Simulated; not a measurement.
## Molecular dynamics of NaLiSi2H4O7

Input:

```yaml
accuracy: low
crystal:
  lattice:
    - [7.1915, -4.167, 0.0]
    - [7.1915, 4.167, 0.0]
    - [-0.581697, 0.0, 5.02746]
  atoms:
    - { symbol: Na, position: [0.3535, 0.6465, 0.25] }
    - { symbol: Na, position: [0.6465, 0.3535, 0.75] }
    - { symbol: Li, position: [0.9895, 0.0105, 0.25] }
    - { symbol: Li, position: [0.0105, 0.9895, 0.75] }
    - { symbol: Si, position: [0.0892, 0.284, 0.0525] }
    - { symbol: Si, position: [0.716, 0.9108, 0.4475] }
    - { symbol: Si, position: [0.9108, 0.716, 0.9475] }
    - { symbol: Si, position: [0.284, 0.0892, 0.5525] }
    - { symbol: H, position: [0.464, 0.254, 0.041] }
    - { symbol: H, position: [0.746, 0.536, 0.459] }
    - { symbol: H, position: [0.536, 0.746, 0.959] }
    - { symbol: H, position: [0.254, 0.464, 0.541] }
    - { symbol: H, position: [0.605, 0.223, 0.219] }
    - { symbol: H, position: [0.777, 0.395, 0.281] }
    - { symbol: H, position: [0.395, 0.777, 0.781] }
    - { symbol: H, position: [0.223, 0.605, 0.719] }
    - { symbol: O, position: [0.948, 0.2058, 0.0096] }
    - { symbol: O, position: [0.7942, 0.052, 0.4904] }
    - { symbol: O, position: [0.052, 0.7942, 0.9904] }
    - { symbol: O, position: [0.2058, 0.948, 0.5096] }
    - { symbol: O, position: [0.1756, 0.265, 0.361] }
    - { symbol: O, position: [0.735, 0.8244, 0.139] }
    - { symbol: O, position: [0.8244, 0.735, 0.639] }
    - { symbol: O, position: [0.265, 0.1756, 0.861] }
    - { symbol: O, position: [0.0, 0.5, 0.0] }
    - { symbol: O, position: [0.5, 0.0, 0.5] }
    - { symbol: O, position: [0.5177, 0.3011, 0.0933] }
    - { symbol: O, position: [0.6989, 0.4823, 0.4067] }
    - { symbol: O, position: [0.4823, 0.6989, 0.9067] }
    - { symbol: O, position: [0.3011, 0.5177, 0.5933] }
basis:
  ecutwfc: 420.0
kpoints:
  mp_grid: { grid: [2, 2, 2] }
hamiltonian:
  xc: pbe
scf:
  occupations: { method: fermi_dirac, width: 0.05 }
  lower_state_search: "off"
md:
  timestep: 0.5
  n_steps: 240
  ensemble: nve
  temperature: 3000.0
  initial_velocities: maxwell_boltzmann
  seed: 553700
```

Command:

```bash
$ dft run input.yaml --threads 2 --pin off --max-ram 5120MiB --backend cpu --events-out ev --progress --plain --runs-dir out
```

It starts from an unrelaxed structure (largest force component 24.38 eV/Å).

Output, in part (step lines):

```
md step     0: t =     0.00 fs  T =  3000.0 K  F+E_penalty+E_count = -14010.83525293 eV  E_kin = 11.245620 eV  conserved = -13999.58963302 eV  (9 SCF iters)
md step     1: t =     0.50 fs  T =  3354.7 K  F+E_penalty+E_count = -14012.25983484 eV  E_kin = 12.575322 eV  conserved = -13999.68451277 eV  (9 SCF iters)
md step     2: t =     1.00 fs  T =  4466.9 K  F+E_penalty+E_count = -14016.77984080 eV  E_kin = 16.744264 eV  conserved = -14000.03557669 eV  (9 SCF iters)
md step     3: t =     1.50 fs  T =  5082.8 K  F+E_penalty+E_count = -14019.03643739 eV  E_kin = 19.053111 eV  conserved = -13999.98332595 eV  (10 SCF iters)
md step     4: t =     2.00 fs  T =  4981.3 K  F+E_penalty+E_count = -14018.52103604 eV  E_kin = 18.672490 eV  conserved = -13999.84854607 eV  (10 SCF iters)
md step     5: t =     2.50 fs  T =  4517.9 K  F+E_penalty+E_count = -14016.70807398 eV  E_kin = 16.935448 eV  conserved = -13999.77262602 eV  (9 SCF iters)
md step     6: t =     3.00 fs  T =  3958.4 K  F+E_penalty+E_count = -14014.58071534 eV  E_kin = 14.838058 eV  conserved = -13999.74265689 eV  (7 SCF iters)
md step     7: t =     3.50 fs  T =  3418.6 K  F+E_penalty+E_count = -14012.54681732 eV  E_kin = 12.814636 eV  conserved = -13999.73218161 eV  (6 SCF iters)
[... lines left out ...]
md step   240: t =   120.00 fs  T =  2277.5 K  F+E_penalty+E_count = -14008.28144901 eV  E_kin = 8.537320 eV  conserved = -13999.74412884 eV  (9 SCF iters)
```

The steps, from the saved trajectory:

```json
{"time (fs)": "0.0", "T (K)": "3000", "potential energy less start (eV)": "0.000", "conserved less start (meV/atom)": "0.00"}
{"time (fs)": "4.0", "T (K)": "2940", "potential energy less start (eV)": "0.085", "conserved less start (meV/atom)": "-4.62"}
{"time (fs)": "8.0", "T (K)": "1591", "potential energy less start (eV)": "5.119", "conserved less start (meV/atom)": "-5.46"}
{"time (fs)": "12.0", "T (K)": "2701", "potential energy less start (eV)": "0.959", "conserved less start (meV/atom)": "-5.46"}
{"time (fs)": "16.0", "T (K)": "3061", "potential energy less start (eV)": "-0.412", "conserved less start (meV/atom)": "-6.10"}
{"time (fs)": "20.0", "T (K)": "2515", "potential energy less start (eV)": "1.628", "conserved less start (meV/atom)": "-6.35"}
{"time (fs)": "24.0", "T (K)": "1739", "potential energy less start (eV)": "4.585", "conserved less start (meV/atom)": "-4.77"}
{"time (fs)": "28.0", "T (K)": "2523", "potential energy less start (eV)": "1.546", "conserved less start (meV/atom)": "-8.03"}
{"time (fs)": "32.0", "T (K)": "2721", "potential energy less start (eV)": "0.876", "conserved less start (meV/atom)": "-5.61"}
{"time (fs)": "36.0", "T (K)": "2016", "potential energy less start (eV)": "3.529", "conserved less start (meV/atom)": "-5.28"}
{"time (fs)": "40.0", "T (K)": "3145", "potential energy less start (eV)": "-0.752", "conserved less start (meV/atom)": "-6.92"}
{"time (fs)": "44.0", "T (K)": "2803", "potential energy less start (eV)": "0.530", "conserved less start (meV/atom)": "-6.91"}
{"time (fs)": "48.0", "T (K)": "2177", "potential energy less start (eV)": "2.914", "conserved less start (meV/atom)": "-5.69"}
{"time (fs)": "52.0", "T (K)": "2123", "potential energy less start (eV)": "3.127", "conserved less start (meV/atom)": "-5.29"}
{"time (fs)": "56.0", "T (K)": "2138", "potential energy less start (eV)": "3.087", "conserved less start (meV/atom)": "-4.85"}
{"time (fs)": "60.0", "T (K)": "2356", "potential energy less start (eV)": "2.257", "conserved less start (meV/atom)": "-5.20"}
{"time (fs)": "64.0", "T (K)": "2134", "potential energy less start (eV)": "3.095", "conserved less start (meV/atom)": "-5.04"}
{"time (fs)": "68.0", "T (K)": "2173", "potential energy less start (eV)": "2.942", "conserved less start (meV/atom)": "-5.27"}
{"time (fs)": "72.0", "T (K)": "2519", "potential energy less start (eV)": "1.599", "conserved less start (meV/atom)": "-6.75"}
{"time (fs)": "76.0", "T (K)": "2035", "potential energy less start (eV)": "3.471", "conserved less start (meV/atom)": "-4.90"}
{"time (fs)": "80.0", "T (K)": "2339", "potential energy less start (eV)": "2.317", "conserved less start (meV/atom)": "-5.40"}
{"time (fs)": "84.0", "T (K)": "2336", "potential energy less start (eV)": "2.339", "conserved less start (meV/atom)": "-4.96"}
{"time (fs)": "88.0", "T (K)": "2188", "potential energy less start (eV)": "2.898", "conserved less start (meV/atom)": "-4.88"}
{"time (fs)": "92.0", "T (K)": "2734", "potential energy less start (eV)": "0.827", "conserved less start (meV/atom)": "-5.65"}
{"time (fs)": "96.0", "T (K)": "2696", "potential energy less start (eV)": "0.970", "conserved less start (meV/atom)": "-5.62"}
{"time (fs)": "100.0", "T (K)": "2196", "potential energy less start (eV)": "2.870", "conserved less start (meV/atom)": "-4.81"}
{"time (fs)": "104.0", "T (K)": "2584", "potential energy less start (eV)": "1.394", "conserved less start (meV/atom)": "-5.48"}
{"time (fs)": "108.0", "T (K)": "2257", "potential energy less start (eV)": "2.623", "conserved less start (meV/atom)": "-5.36"}
{"time (fs)": "112.0", "T (K)": "1661", "potential energy less start (eV)": "4.863", "conserved less start (meV/atom)": "-5.17"}
{"time (fs)": "116.0", "T (K)": "1832", "potential energy less start (eV)": "4.247", "conserved less start (meV/atom)": "-4.39"}
{"time (fs)": "120.0", "T (K)": "2278", "potential energy less start (eV)": "2.554", "conserved less start (meV/atom)": "-5.15"}
```

The run went to its last step. The conserved energy wandered by up to 14.9 meV per atom (net -5.1 meV per atom), which is poor conservation. A run of 0.12 ps of so small a system gives no equilibrium averages. Limits of this set-up: coarse k mesh, low accuracy level.

Mean squared displacements from the first frame to the last, about the centre of mass: Na 0.26 Å², Li 1.43 Å², Si 0.05 Å², H 3.40 Å², O 0.20 Å².

Last frame:

```xyz
30
Lattice="7.1915 -4.1670 0.0000 7.1915 4.1670 0.0000 -0.5817 0.0000 5.0275" Properties=species:S:1:pos:R:3
Na 6.644 1.126 1.388
Na 6.508 -1.457 3.316
Li 7.329 -3.622 1.010
Li 6.181 3.150 2.624
Si 2.598 0.816 0.292
Si 11.636 1.026 2.304
Si 11.240 -0.915 4.718
Si 2.126 -0.886 2.866
H 1.276 -2.472 0.139
H 8.948 -1.376 2.691
H 9.903 0.540 5.304
H 4.238 0.661 3.206
H 5.643 -0.269 -0.306
H 7.876 -1.281 1.263
H 9.370 1.470 4.000
H 5.596 1.347 4.459
O 8.395 -2.585 0.088
O 5.941 -3.125 2.017
O 5.736 3.202 5.248
O 8.151 2.583 2.047
O 2.501 0.439 1.862
O 11.242 0.239 0.842
O 11.180 -0.107 3.395
O 2.356 -0.380 4.401
O 3.803 1.858 0.139
O 3.417 -2.038 2.766
O 5.971 -0.711 0.347
O 8.213 -0.889 2.178
O 8.658 1.163 4.881
O 5.358 1.047 3.277
```

Time of the run: 21 min on 2 threads of Arm Neoverse V1, with other jobs on the host, peak memory 0.88 GiB.
